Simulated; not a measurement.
# Hf2N: under pressure

This session takes Hf2N and sets out to put it under pressure.

Program: an electronic-structure code. Level of theory: DFT LDA, scalar-relativistic, plane waves, PAW. These are calculated values, not measurements.

1 further run of the same task is left out (set aside as unsound or not needed).

**1. The system as given**

It takes space group P4_2/mnm (No. 136, tetragonal). The conventional cell has a = 5.252 Å, b = 5.252 Å, c = 3.201 Å, α = 90.00°, β = 90.00°, γ = 90.00°. Around Hf (site symmetry m2m) lie 3 N at 2.19 to 2.21 Å. N (site symmetry mmm) is surrounded by 6 Hf at 2.19 to 2.21 Å.

Structure file:

```
CELL_PARAMETERS angstrom
5.25243 0.00000 0.00000
0.00000 5.25243 0.00000
0.00000 0.00000 3.20145
ATOMIC_POSITIONS crystal
Hf 0.29528 0.29528 0.00000
Hf 0.70472 0.70472 0.00000
Hf 0.79528 0.20472 0.50000
Hf 0.20472 0.79528 0.50000
N 0.00000 0.00000 0.00000
N 0.50000 0.50000 0.50000
```

It goes back to an entry of the Materials Project, which need not be the stable form.

It is the result of an earlier relaxation at this level (volume 14.72 Å³/atom; gap on the mesh: none (metal)).

**2. The cell under 3 GPa**

What is minimised here is the enthalpy; the energy can go up as the cell is squeezed.

input.yaml reads:

```yaml
crystal:
  lattice:
    - [5.2524320337, 0.0, 0.0]
    - [0.0, 5.2524320337, 0.0]
    - [0.0, 0.0, 3.2014546083]
  atoms:
    - { symbol: Hf, position: [0.2952757076, 0.2952757076, 0.0] }
    - { symbol: Hf, position: [0.7047242924, 0.7047242924, 0.0] }
    - { symbol: Hf, position: [0.7952757076, 0.2047242924, 0.5] }
    - { symbol: Hf, position: [0.2047242924, 0.7952757076, 0.5] }
    - { symbol: "N", position: [0.0, 0.0, 0.0] }
    - { symbol: "N", position: [0.5, 0.5, 0.5] }
basis:
  ecutwfc: 420
kpoints:
  mp_grid: { grid: [8, 8, 12] }
hamiltonian:
  xc: lda
scf:
  occupations: { method: fermi_dirac, width: 0.15 }
output:
  forces: true
  stress: true
  eigenvalues: true
  write_density: true
  write_potential: true
  elf: true
  volumetric_format: npy
relax:
  adjacent_minimum: "off"
  f_tol: 0.001
  max_steps: 60
  cell: { stress_tol: 0.02, p_target: 3.0 }
```

Launch:

```
> dft run input.yaml --threads 2 --pin off --max-ram 6144MiB --backend cpu --events-out ev --progress --plain --runs-dir out
```

The log of the run:

```text
Warning: RAYON_NUM_THREADS=2 ignored (pool sized by the plan → 2); use --threads N
band count auto-derived: 70 (N_el = 114.0; filled up to band 57; 69 by the electrons, moments and atoms)
Engine: dft, x86_64-unknown-linux-gnu
Pseudopotentials: kind: paw
Pseudopotential: Hf, paw, valence charge 26, recommended cutoff 420 eV (normal), Hf.paw
Pseudopotential: N, paw, valence charge 5, recommended cutoff 420 eV (normal), N.paw
Functional definition: SPW92
  exchange = slater_x
  correlation = pw_c
Crystal: 6 atoms, lattice volume = 88.322 Å³
Basis set: ecut = 420 eV, 1747 PW (Γ)
Bands: 70, of which v1, the nominal top of the filled ones, is band 57 counted from 1 (56 counted from 0)
Symmetry: 16 space group operations
Space group: P42/mnm (ITA 136), of the structure as read, at distance tolerance 4.5e-5 Å
k-points: 105 of 768
Non-local potential: Hf, projectors of the file, l = 0: 3, l = 1: 2, l = 2: 2, l = 3: 3
Non-local potential: N, projectors of the file, l = 0: 2, l = 1: 2, l = 2: 1
PAW form: soft (Blöchl's): semilocal exchange-correlation on the pseudo side does not see the compensation charge
PAW frozen core: Hf, regenerated for the run's functional, and the local potential with it (the file was generated under x = pbe(κ = 0.804, μ = 0.2195149727645171), c = pbe(β = 0.06672455060314922))
PAW frozen core: N, regenerated for the run's functional, and the local potential with it (the file was generated under x = pbe(κ = 0.804, μ = 0.2195149727645171), c = pbe(β = 0.06672455060314922))
PAW one-centre angular grid: Hf, 590 points (default); XC on 64 Gauss nodes
PAW one-centre angular grid: N, 110 points (default); XC on 64 Gauss nodes
Initial density: superposition of atomic densities (neutral atoms: chi_scale 0, normalization atom), corrected by the library's trained network
Initial wavefunctions: pseudopotential atomic-orbital guess
Functional: x = slater, c = lda
SCF iter   1: F=—  HF=-62663.611192 eV  |F-HF|=—  |Δ(HF+E_count)|=         —  Δρ=7.33e-3  dr2=2.15e-2  ethr=1.77e-3  ⟨swp⟩=4.6  Hψ=21491  notcnv=0  defer=55
preconditioner: auto → Kerker (q_TF=auto, 2.847 Å⁻¹)  [metal: Δε(μ)=0.011 eV  Ē_g=18.135 eV  σ=0.150 eV  W_gap=0.02  n_scr=38 (ndim 8)  ℏωp=40.7 eV  f_vac=0.000  D(μ)=2.48/eV (n_scr^D=10)]
SCF iter   2: F=—  HF=-62663.607663 eV  |F-HF|=—  |Δ(HF+E_count)|=   3.53e-3  Δρ=4.44e-3  dr2=8.74e-3  ethr=1.89e-5  ⟨swp⟩=2.0  Hψ=12444  notcnv=0  defer=53
SCF iter   3: F=—  HF=-62663.607879 eV  |F-HF|=—  |Δ(HF+E_count)|=   2.16e-4  Δρ=1.51e-3  dr2=1.65e-3  ethr=7.66e-6  ⟨swp⟩=2.8  Hψ=14876  notcnv=0  defer=53
SCF iter   4: F=—  HF=-62663.606256 eV  |F-HF|=—  |Δ(HF+E_count)|=   1.62e-3  Δρ=4.95e-4  dr2=1.84e-4  ethr=1.45e-6  ⟨swp⟩=2.0  Hψ=13172  notcnv=0  defer=53
SCF iter   5: F=—  HF=-62663.606215 eV  |F-HF|=—  |Δ(HF+E_count)|=   4.14e-5  Δρ=2.15e-4  dr2=2.85e-5  ethr=1.62e-7  ⟨swp⟩=2.0  Hψ=11408  notcnv=0  defer=53
SCF iter   6: F=—  HF=-62663.606202 eV  |F-HF|=—  |Δ(HF+E_count)|=   1.29e-5  Δρ=4.77e-5  dr2=1.89e-6  ethr=2.50e-8  ⟨swp⟩=2.0  Hψ=13184  notcnv=0  defer=53
SCF iter   7: F=—  HF=-62663.606201 eV  |F-HF|=—  |Δ(HF+E_count)|=   7.13e-7  Δρ=1.16e-5  dr2=1.24e-7  ethr=1.66e-9  ⟨swp⟩=2.0  Hψ=13165  notcnv=0  defer=53
SCF iter   8: F=-62663.606201 eV  HF=-62663.606201 eV  |F-HF|=3.89e-8  |Δ(HF+E_count)|=   1.40e-8  Δρ=4.89e-6  dr2=2.26e-8  ethr=8.77e-11  ⟨swp⟩=11.9  Hψ=51703  notcnv=0
SCF 1 converged in 8 iterations: F = -62663.606201 eV  dr2 = 2.26e-8
relax step   1: F+E_penalty+E_count = -62663.60620105 eV  Δ(F+E_penalty+E_count) = +0.000e0 eV  max|allowed force component| = 1.003e-3 eV/Å  Δτ_max = 0.0000 Å  P = +0.000 GPa  Ω = 88.322 Å³  (8 SCF iters, dr2 threshold 1.00e-7 eV, accepted)
Crystal: 6 atoms, lattice volume = 86.120 Å³
Basis set: ecut = 420 eV, 1707 PW (Γ)
Initial density: handed on by an earlier stage of this run
Initial wavefunctions: those handed on with the density
iter 1 solved again at ethr=5.72e-6 eV; its pass at ethr=3.10e-3 eV (dr2=6.52e-3 eV) is discarded
SCF iter   1: F=—  HF=-62663.572987 eV  |F-HF|=—  |Δ(HF+E_count)|=         —  Δρ=2.86e-3  dr2=6.66e-3  ethr=5.72e-6  ⟨swp⟩=1.1  Hψ=30137  notcnv=0
preconditioner: auto → Kerker (q_TF=auto, 2.859 Å⁻¹)  [metal: Δε(μ)=0.006 eV  Ē_g=18.155 eV  σ=0.150 eV  W_gap=0.01  n_scr=38 (ndim 8)  ℏωp=41.2 eV  f_vac=0.000  D(μ)=2.45/eV (n_scr^D=10)]
SCF iter   2: F=—  HF=-62663.571442 eV  |F-HF|=—  |Δ(HF+E_count)|=   1.54e-3  Δρ=6.32e-4  dr2=2.28e-4  ethr=5.72e-6  ⟨swp⟩=2.0  Hψ=11512  notcnv=0
SCF iter   3: F=—  HF=-62663.571435 eV  |F-HF|=—  |Δ(HF+E_count)|=   7.34e-6  Δρ=2.94e-4  dr2=5.06e-5  ethr=2.00e-7  ⟨swp⟩=2.0  Hψ=13083  notcnv=0
SCF iter   4: F=—  HF=-62663.571446 eV  |F-HF|=—  |Δ(HF+E_count)|=   1.07e-5  Δρ=1.73e-4  dr2=2.52e-5  ethr=4.44e-8  ⟨swp⟩=2.0  Hψ=12461  notcnv=0
SCF iter   5: F=—  HF=-62663.571436 eV  |F-HF|=—  |Δ(HF+E_count)|=   9.45e-6  Δρ=2.93e-5  dr2=8.45e-7  ethr=2.21e-8  ⟨swp⟩=2.0  Hψ=11469  notcnv=0
SCF iter   6: F=—  HF=-62663.571437 eV  |F-HF|=—  |Δ(HF+E_count)|=   5.54e-7  Δρ=1.45e-5  dr2=2.16e-7  ethr=5.26e-10  ⟨swp⟩=11.2  Hψ=68526  notcnv=0
SCF iter   7: F=-62663.571437 eV  HF=-62663.571437 eV  |F-HF|=6.30e-8  |Δ(HF+E_count)|=   5.73e-8  Δρ=8.02e-6  dr2=5.53e-8  ethr=1.89e-10  ⟨swp⟩=8.9  Hψ=50289  notcnv=0
SCF 2 converged in 7 iterations: F = -62663.571437 eV  dr2 = 5.53e-8
relax step   2: F+E_penalty+E_count = -62663.57143669 eV  Δ(F+E_penalty+E_count) = +3.476e-2 eV  max|allowed force component| = 1.489e-2 eV/Å  Δτ_max = 0.0037 Å  P = +5.810 GPa  Ω = 86.120 Å³  energy of the carried Pulay correction = +4.814e-3 eV  (7 SCF iters, dr2 threshold 6.00e-7 eV, accepted)
Crystal: 6 atoms, lattice volume = 87.142 Å³
Basis set: ecut = 420 eV, 1731 PW (Γ)
iter 1 solved again at ethr=1.62e-6 eV; its pass at ethr=3.10e-3 eV (dr2=1.85e-3 eV) is discarded
SCF iter   1: F=—  HF=-62663.597631 eV  |F-HF|=—  |Δ(HF+E_count)|=         —  Δρ=1.51e-3  dr2=1.64e-3  ethr=1.62e-6  ⟨swp⟩=2.0  Hψ=30205  notcnv=0
preconditioner: auto → Kerker (q_TF=auto, 2.853 Å⁻¹)  [metal: Δε(μ)=0.015 eV  Ē_g=18.148 eV  σ=0.150 eV  W_gap=0.02  n_scr=38 (ndim 8)  ℏωp=41.0 eV  f_vac=0.000  D(μ)=2.45/eV (n_scr^D=10)]
SCF iter   2: F=—  HF=-62663.597237 eV  |F-HF|=—  |Δ(HF+E_count)|=   3.94e-4  Δρ=4.60e-4  dr2=9.59e-5  ethr=1.44e-6  ⟨swp⟩=2.0  Hψ=11522  notcnv=0
SCF iter   3: F=—  HF=-62663.597228 eV  |F-HF|=—  |Δ(HF+E_count)|=   9.29e-6  Δρ=2.09e-4  dr2=2.63e-5  ethr=8.41e-8  ⟨swp⟩=2.0  Hψ=13087  notcnv=0
SCF iter   4: F=—  HF=-62663.597226 eV  |F-HF|=—  |Δ(HF+E_count)|=   1.87e-6  Δρ=9.86e-5  dr2=8.61e-6  ethr=2.31e-8  ⟨swp⟩=2.0  Hψ=13260  notcnv=0
SCF iter   5: F=-62663.597221 eV  HF=-62663.597222 eV  |F-HF|=3.69e-7  |Δ(HF+E_count)|=   4.54e-6  Δρ=2.39e-5  dr2=4.28e-7  ethr=5.26e-10  ⟨swp⟩=9.1  Hψ=60802  notcnv=0
SCF 3 converged in 5 iterations: F = -62663.597221 eV  dr2 = 4.28e-7
relax step   3: F+E_penalty+E_count = -62663.59722117 eV  Δ(F+E_penalty+E_count) = -2.578e-2 eV  max|allowed force component| = 2.642e-2 eV/Å  Δτ_max = 0.0044 Å  P = +3.032 GPa  Ω = 87.142 Å³  energy of the carried Pulay correction = +2.564e-3 eV  (5 SCF iters, dr2 threshold 6.00e-7 eV, accepted)
[... 8 lines left out ...]
relax step   4: F+E_penalty+E_count = -62663.59820229 eV  Δ(F+E_penalty+E_count) = -9.811e-4 eV  max|allowed force component| = 8.359e-3 eV/Å  Δτ_max = 0.0027 Å  P = +2.939 GPa  Ω = 87.170 Å³  energy of the carried Pulay correction = +2.504e-3 eV  (4 SCF iters, dr2 threshold 6.00e-7 eV, accepted)
[... 9 lines left out ...]
relax step   5: F+E_penalty+E_count = -62663.59790019 eV  Δ(F+E_penalty+E_count) = +3.021e-4 eV  max|allowed force component| = 3.929e-4 eV/Å  Δτ_max = 0.0007 Å  P = +3.000 GPa  Ω = 87.151 Å³  energy of the carried Pulay correction = +2.546e-3 eV  (5 SCF iters, dr2 threshold 9.96e-9 eV, accepted)
[... 10 lines left out ...]
relax step   6: F+E_penalty+E_count = -62663.59543414 eV  Δ(F+E_penalty+E_count) = +2.466e-3 eV  max|allowed force component| = 5.016e-4 eV/Å  Δτ_max = 0.0000 Å  P = +2.966 GPa  Ω = 87.151 Å³  stress off target by 3.87e-2 GPa  SCF on the basis re-selected at this cell (its energy is not comparable with the rows above)  (7 SCF iters)
[... 9 lines left out ...]
relax step   7: F+E_penalty+E_count = -62663.59522002 eV  Δ(F+E_penalty+E_count) = +2.141e-4 eV  max|allowed force component| = 2.188e-6 eV/Å  Δτ_max = 0.0001 Å  P = +3.000 GPa  Ω = 87.137 Å³  energy of the carried Pulay correction = +2.895e-5 eV  (4 SCF iters, dr2 threshold 3.74e-9 eV, accepted)
iter 1 solved again at ethr=1.79e-8 eV; its pass at ethr=3.10e-3 eV (dr2=2.04e-5 eV) is discarded
SCF iter   1: F=—  HF=-62663.595188 eV  |F-HF|=—  |Δ(HF+E_count)|=         —  Δρ=1.88e-6  dr2=1.82e-9  ethr=1.79e-8  ⟨swp⟩=3.6  Hψ=43624  notcnv=0
preconditioner: auto → Kerker (q_TF=auto, 2.853 Å⁻¹)  [metal: Δε(μ)=0.035 eV  Ē_g=18.140 eV  σ=0.150 eV  W_gap=0.06  n_scr=38 (ndim 8)  ℏωp=41.0 eV  f_vac=0.000  D(μ)=2.45/eV (n_scr^D=10)]
SCF iter   2: F=—  HF=-62663.595187 eV  |F-HF|=—  |Δ(HF+E_count)|=   9.23e-7  Δρ=7.79e-7  dr2=2.85e-10  ethr=1.59e-12  ⟨swp⟩=3.6  Hψ=20077  notcnv=0
SCF iter   3: F=—  HF=-62663.595187 eV  |F-HF|=—  |Δ(HF+E_count)|=  3.06e-10  Δρ=5.81e-7  dr2=1.94e-10  ethr=1.00e-12  ⟨swp⟩=2.0  Hψ=10290  notcnv=0
SCF iter   4: F=—  HF=-62663.595187 eV  |F-HF|=—  |Δ(HF+E_count)|=  2.18e-11  Δρ=1.97e-7  dr2=3.22e-11  ethr=1.00e-12  ⟨swp⟩=1.0  Hψ=7350  notcnv=0
SCF iter   5: F=-62663.595187 eV  HF=-62663.595187 eV  |F-HF|=7.28e-12  |Δ(HF+E_count)|=  7.28e-12  Δρ=5.99e-8  dr2=3.79e-12  ethr=1.00e-12  ⟨swp⟩=6.3  Hψ=34815  notcnv=0
SCF 8 converged in 5 iterations: F = -62663.595187 eV  dr2 = 3.79e-12
relax step   8: F+E_penalty+E_count = -62663.59518738 eV  Δ(F+E_penalty+E_count) = +3.264e-5 eV  max|allowed force component| = 1.724e-5 eV/Å  Δτ_max = 0.0000 Å  P = +3.000 GPa  Ω = 87.137 Å³  stress off target by 6.36e-4 GPa  SCF on the basis re-selected at this cell (its energy is not comparable with the rows above)  (5 SCF iters)
basis re-selected at this cell: Δ(F+E_penalty+E_count) = +3.264e-5 eV, ΔP = -0.000 GPa vs the last step (what re-selecting the basis moved, of the pressure what is left beyond the Pulay correction that the steps carried, after the strain that the cell walked since its last selection, with what the two solves' SCF thresholds leave and, on support functions, any second-order correction that the steps lacked; it is no measure of the basis error at this ecutwfc). This SCF's stress stands 6.36e-4 GPa from its target on what of the cell is left free (relax.cell.stress_tol is 2.00e-2 GPa) and its largest allowed force component is 1.72e-5 eV/Å (relax.f_tol is 1.00e-3 eV/Å): within both
SCF converged after 5 iterations
Free energy (F): -62663.595187 eV
Harris-Foulkes:  -62663.595187 eV  (|F-HF|=7.28e-12)
Internal energy: -62663.409918 eV  (E = F + TS)
E sigma→0 (E₀):  -62663.502553 eV
Entropy (-TS):   -0.185270 eV (-30.878 meV/atom)
Fermi energy:    21.875708 eV
--- Per-component energies (eV) ---
  E_band       = 494.394877
  E_kinetic    = 1974.573294
  E_local      = -19473.474339  (includes V_loc(G=0)·N_el)
  E_nonlocal   = -4835.097149
  E_hartree    = 9221.519422
  E_xc         = -1315.605977
  E_vxc        = -1226.938727  (∫ρ·V_xc dr)
  E_paw        = -26982.206966  (= ΣΔE_a)
  E_vpaw       = 5612.292739  (= ΣTr[D̂ρ^β])
  E_aug_tail   = 0.000180  (compensation charges beyond the density's cutoff)
  E_ewald      = -21263.107441
  E_core_change = 9.989058  (= ΣΔE_core)
  E_smearing   = -0.185270  (= −TS)
  E_closure    = -0.000000  (closes the sum)
  Σ components = -62663.595187   (vs F -62663.595187, Δ=0.00e0)
--- Forces (eV/Å), atoms counted from 1 ---
  atom   1  Hf     0.00001724     0.00001724    -0.00000000
  atom   2  Hf    -0.00001724    -0.00001724     0.00000000
  atom   3  Hf     0.00001724    -0.00001724    -0.00000000
  atom   4  Hf    -0.00001724     0.00001724     0.00000000
  atom   5  N     -0.00000000     0.00000000     0.00000000
  atom   6  N      0.00000000     0.00000000     0.00000000
  max |Σ_I F_I| component: 1.39e-17 eV/Å
--- Stress (GPa, compression-positive) ---
        2.999364       0.000000       0.000000
        0.000000       2.999364      -0.000000
        0.000000      -0.000000       3.000167
  P = ⅓ Tr σ = 2.9996 GPa (29.996 kbar)
--- Band table (eV; the first three rows and the last of 105) ---
  k-point 0: bands = ["-39.6667", "-39.5852", "-39.5852", "-39.5488", "-9.3260", "-8.7345", "-8.6636", "-8.6636", "-8.4034", "-8.2149", "-8.1234", "-8.1234", "-7.9761", "-7.9730", "-7.9730", "-7.9246", "5.6005", "7.6343", "10.3361", "10.3436", "10.3436", "10.3673", "10.3824", "10.3959", "10.3959", "10.3970", "10.3970", "10.4016", "10.4065", "10.4067", "10.4097", "10.4097", "10.4102", "10.4278", "10.4300", "10.4300", "10.4425", "10.4425", "10.4438", "10.4449", "10.4469", "10.4692", "10.4725", "10.4821", "10.4821", "10.5255", "14.8955", "14.8955", "16.1148", "17.0123", "17.2772", "17.2772", "18.3642", "19.6246", "21.9507", "22.5948", "22.8540", "23.0300", "23.0300", "23.4951", "23.6239", "23.6239", "24.7135", "25.2269", "25.2512", "25.2512", "28.2571", "28.2571", "28.8243", "28.8715"]
  k-point 1: bands = ["-39.6634", "-39.5838", "-39.5838", "-39.5494", "-9.3056", "-8.7185", "-8.6491", "-8.6491", "-8.4279", "-8.2294", "-8.1573", "-8.1573", "-8.0200", "-7.9799", "-7.9799", "-7.9358", "5.6652", "7.6229", "10.3396", "10.3474", "10.3474", "10.3703", "10.3816", "10.3890", "10.3890", "10.3982", "10.3982", "10.4025", "10.4040", "10.4042", "10.4121", "10.4151", "10.4151", "10.4278", "10.4278", "10.4318", "10.4418", "10.4443", "10.4443", "10.4456", "10.4501", "10.4666", "10.4717", "10.4791", "10.4791", "10.5222", "15.0292", "15.0292", "15.9006", "17.2717", "17.2818", "17.2818", "18.2188", "19.7560", "21.8397", "22.3506", "22.3655", "22.3655", "23.0207", "23.6852", "24.2236", "24.2236", "24.8493", "25.1933", "25.1933", "25.4700", "28.3456", "28.3456", "28.5674", "28.7844"]
  k-point 2: bands = ["-39.6537", "-39.5800", "-39.5800", "-39.5514", "-9.2468", "-8.6719", "-8.6069", "-8.6069", "-8.4917", "-8.2781", "-8.2472", "-8.2472", "-8.1342", "-8.0031", "-8.0031", "-7.9692", "5.8431", "7.5807", "10.3496", "10.3579", "10.3579", "10.3788", "10.3788", "10.3788", "10.3805", "10.3961", "10.3991", "10.4006", "10.4006", "10.4098", "10.4178", "10.4188", "10.4188", "10.4271", "10.4271", "10.4349", "10.4359", "10.4474", "10.4474", "10.4475", "10.4498", "10.4694", "10.4714", "10.4714", "10.4717", "10.5122", "15.3921", "15.3921", "15.5634", "17.2886", "17.2886", "17.7808", "17.8439", "20.1089", "21.5528", "21.5628", "21.5628", "21.8979", "23.3166", "24.2239", "24.8733", "24.8733", "25.0318", "25.0318", "25.1231", "26.1633", "28.1247", "28.5242", "28.5242", "28.5529"]
  k-point 104: bands = ["-39.5852", "-39.5852", "-39.5665", "-39.5665", "-9.1317", "-9.1317", "-8.8489", "-8.8489", "-8.2776", "-8.2776", "-8.2326", "-8.2326", "-8.2173", "-8.2173", "-8.0632", "-8.0632", "6.8066", "6.8066", "10.3747", "10.3747", "10.3935", "10.3935", "10.3961", "10.3961", "10.3990", "10.3990", "10.4022", "10.4022", "10.4023", "10.4023", "10.4178", "10.4178", "10.4286", "10.4286", "10.4302", "10.4302", "10.4362", "10.4362", "10.4486", "10.4486", "10.4486", "10.4486", "10.4489", "10.4489", "10.4849", "10.4849", "16.0970", "16.0970", "16.3021", "16.3021", "16.7724", "16.7724", "20.0749", "20.0749", "20.8837", "20.8837", "21.4311", "21.4311", "23.2367", "23.2367", "24.9283", "24.9283", "26.6757", "26.6757", "27.8149", "27.8149", "28.4459", "28.4459", "28.9493", "28.9493"]
--- Relaxed structure (6 steps of the walk, 6 accepted, 2 SCFs on fresh bases) ---
  F+E_penalty+E_count = -62663.59518738 eV   max|allowed force component| = 1.724e-5 eV/Å   (the final SCF, on the basis selected at the relaxed cell)
  cell:  # Å, volume = 87.1375 Å³
    - [5.227940484740924, 1.4196834968826363e-35, 5.96271731424025e-34]
    - [1.2777151471943726e-34, 5.227940484740924, 2.8393669937652726e-35]
    - [6.4033788049835465e-34, 1.7306467724897635e-35, 3.1881858415964297]
  atoms:
    - { symbol: Hf, position: [0.2950880879261185, 0.2950880879261185, 1.629276120034501e-35] }
    - { symbol: Hf, position: [0.7049119120738814, 0.7049119120738814, -1.040231532881372e-34] }
    - { symbol: Hf, position: [0.7950880879261185, 0.2049119120738814, 0.5] }
    - { symbol: Hf, position: [0.2049119120738814, 0.7950880879261185, 0.5] }
    - { symbol: N, position: [-4.1283815403195367e-20, 2.752254360213023e-20, 4.0731836219952575e-36] }
    - { symbol: N, position: [0.49999999999999994, 0.49999999999999994, 0.5] }
```

Wall time 6.4 min (2 threads of Intel Xeon at 2.50GHz (Skylake/Cascade Lake), shared host); peak memory 0.76 GiB.

The steps of the relaxation:

```csv
step,E - E(step 1) (eV/cell),largest force component (eV/Å),pressure (GPa),volume (Å³)
1,0.0000,0.0010,0.00,88.32
2,0.0348,0.0149,5.81,86.12
3,0.0090,0.0264,3.03,87.14
4,0.0080,0.0084,2.94,87.17
5,0.0083,0.0004,3.00,87.15
6,0.0108,0.0005,2.97,87.15
7,0.0110,0.0000,3.00,87.14
8,0.0110,0.0000,3.00,87.14
```

Step 1 is the start. Steps 6, 8 each repeat the geometry before them on a plane-wave basis chosen anew, so the energy can jump there without any move.

«Before» is this run's own start.

|  | before | after | change |
| --- | --- | --- | --- |
| a (Å) | 5.252 | 5.228 | -0.5 % |
| b (Å) | 5.252 | 5.228 | -0.5 % |
| c (Å) | 3.201 | 3.188 | -0.4 % |
| volume (Å³/atom) | 14.72 | 14.52 | -1.3 % |
| shortest distance (Å) | 2.193 | 2.182 | -0.5 % |
| space group (0.01 Å) | P4_2/mnm | P4_2/mnm | same |

Forces and stress were held to the start's 16 operations: a distortion of lower symmetry was not tested.

Density in a lattice plane of the grid's cell (edges 5.23 and 5.23 Å, at 0.000 of the third edge), which holds Hf and N.

Ten even steps from '0' (0.16 e/Å³) to '9' (34.33 e/Å³):
```
000000000000000000000000
000000000000000000000000
000000000000000000000000
000000000000000133210000
000000000000001367631000
000000000000001489741000
000000000000001367531000
000000000000000122210000
000000000000000000000000
000000000000000000000000
000000000000000000000000
000001222100000000000000
000013576310000000000000
000014798410000000000000
000013676310000000000000
000001233100000000000000
000000000000000000000000
000000000000000000000000
000000000000000000000000
000000000000000000000000
```
Columns run along the first of these edges and rows up along the second, over one cell in 24 and 20 even steps from the bottom left corner. Atoms in the plane (fractional): Hf at (0.30, 0.30), Hf at (0.70, 0.70), N at (1.00, 0.00).

ELF in the same plane.

Ten even steps from '0' (0.00) to '9' (0.84):
```
358975334666543211136985
899864345665422222223799
987643345664223577642368
665322345653236899985224
333333456642258999997412
234444566642258999998511
355666666542248999997412
566666555432125899985213
666543322221112466642224
664322222111111122222346
642224666421112222334566
531258999852123455566666
321479999984224566666655
211589999985224666544443
321479999985224665433333
642258999863235654322356
986324677532246654334678
899732222222456654346899
358963111234566643357985
027985323456665432358972
```
Columns run along the first of these edges and rows up along the second, over one cell in 24 and 20 even steps from the bottom left corner. Atoms in the plane (fractional): Hf at (0.30, 0.30), Hf at (0.70, 0.70), N at (1.00, 0.00).

Both are smooth fields of the valence electrons: close to the nuclei they are not physical.

The highest ELF values outside the cores: 0.81 in the shell around N, 0.7 Å from N; 0.60 between the atoms, 2.0 Å from Hf.

(Part 1 of 2 ends here.)
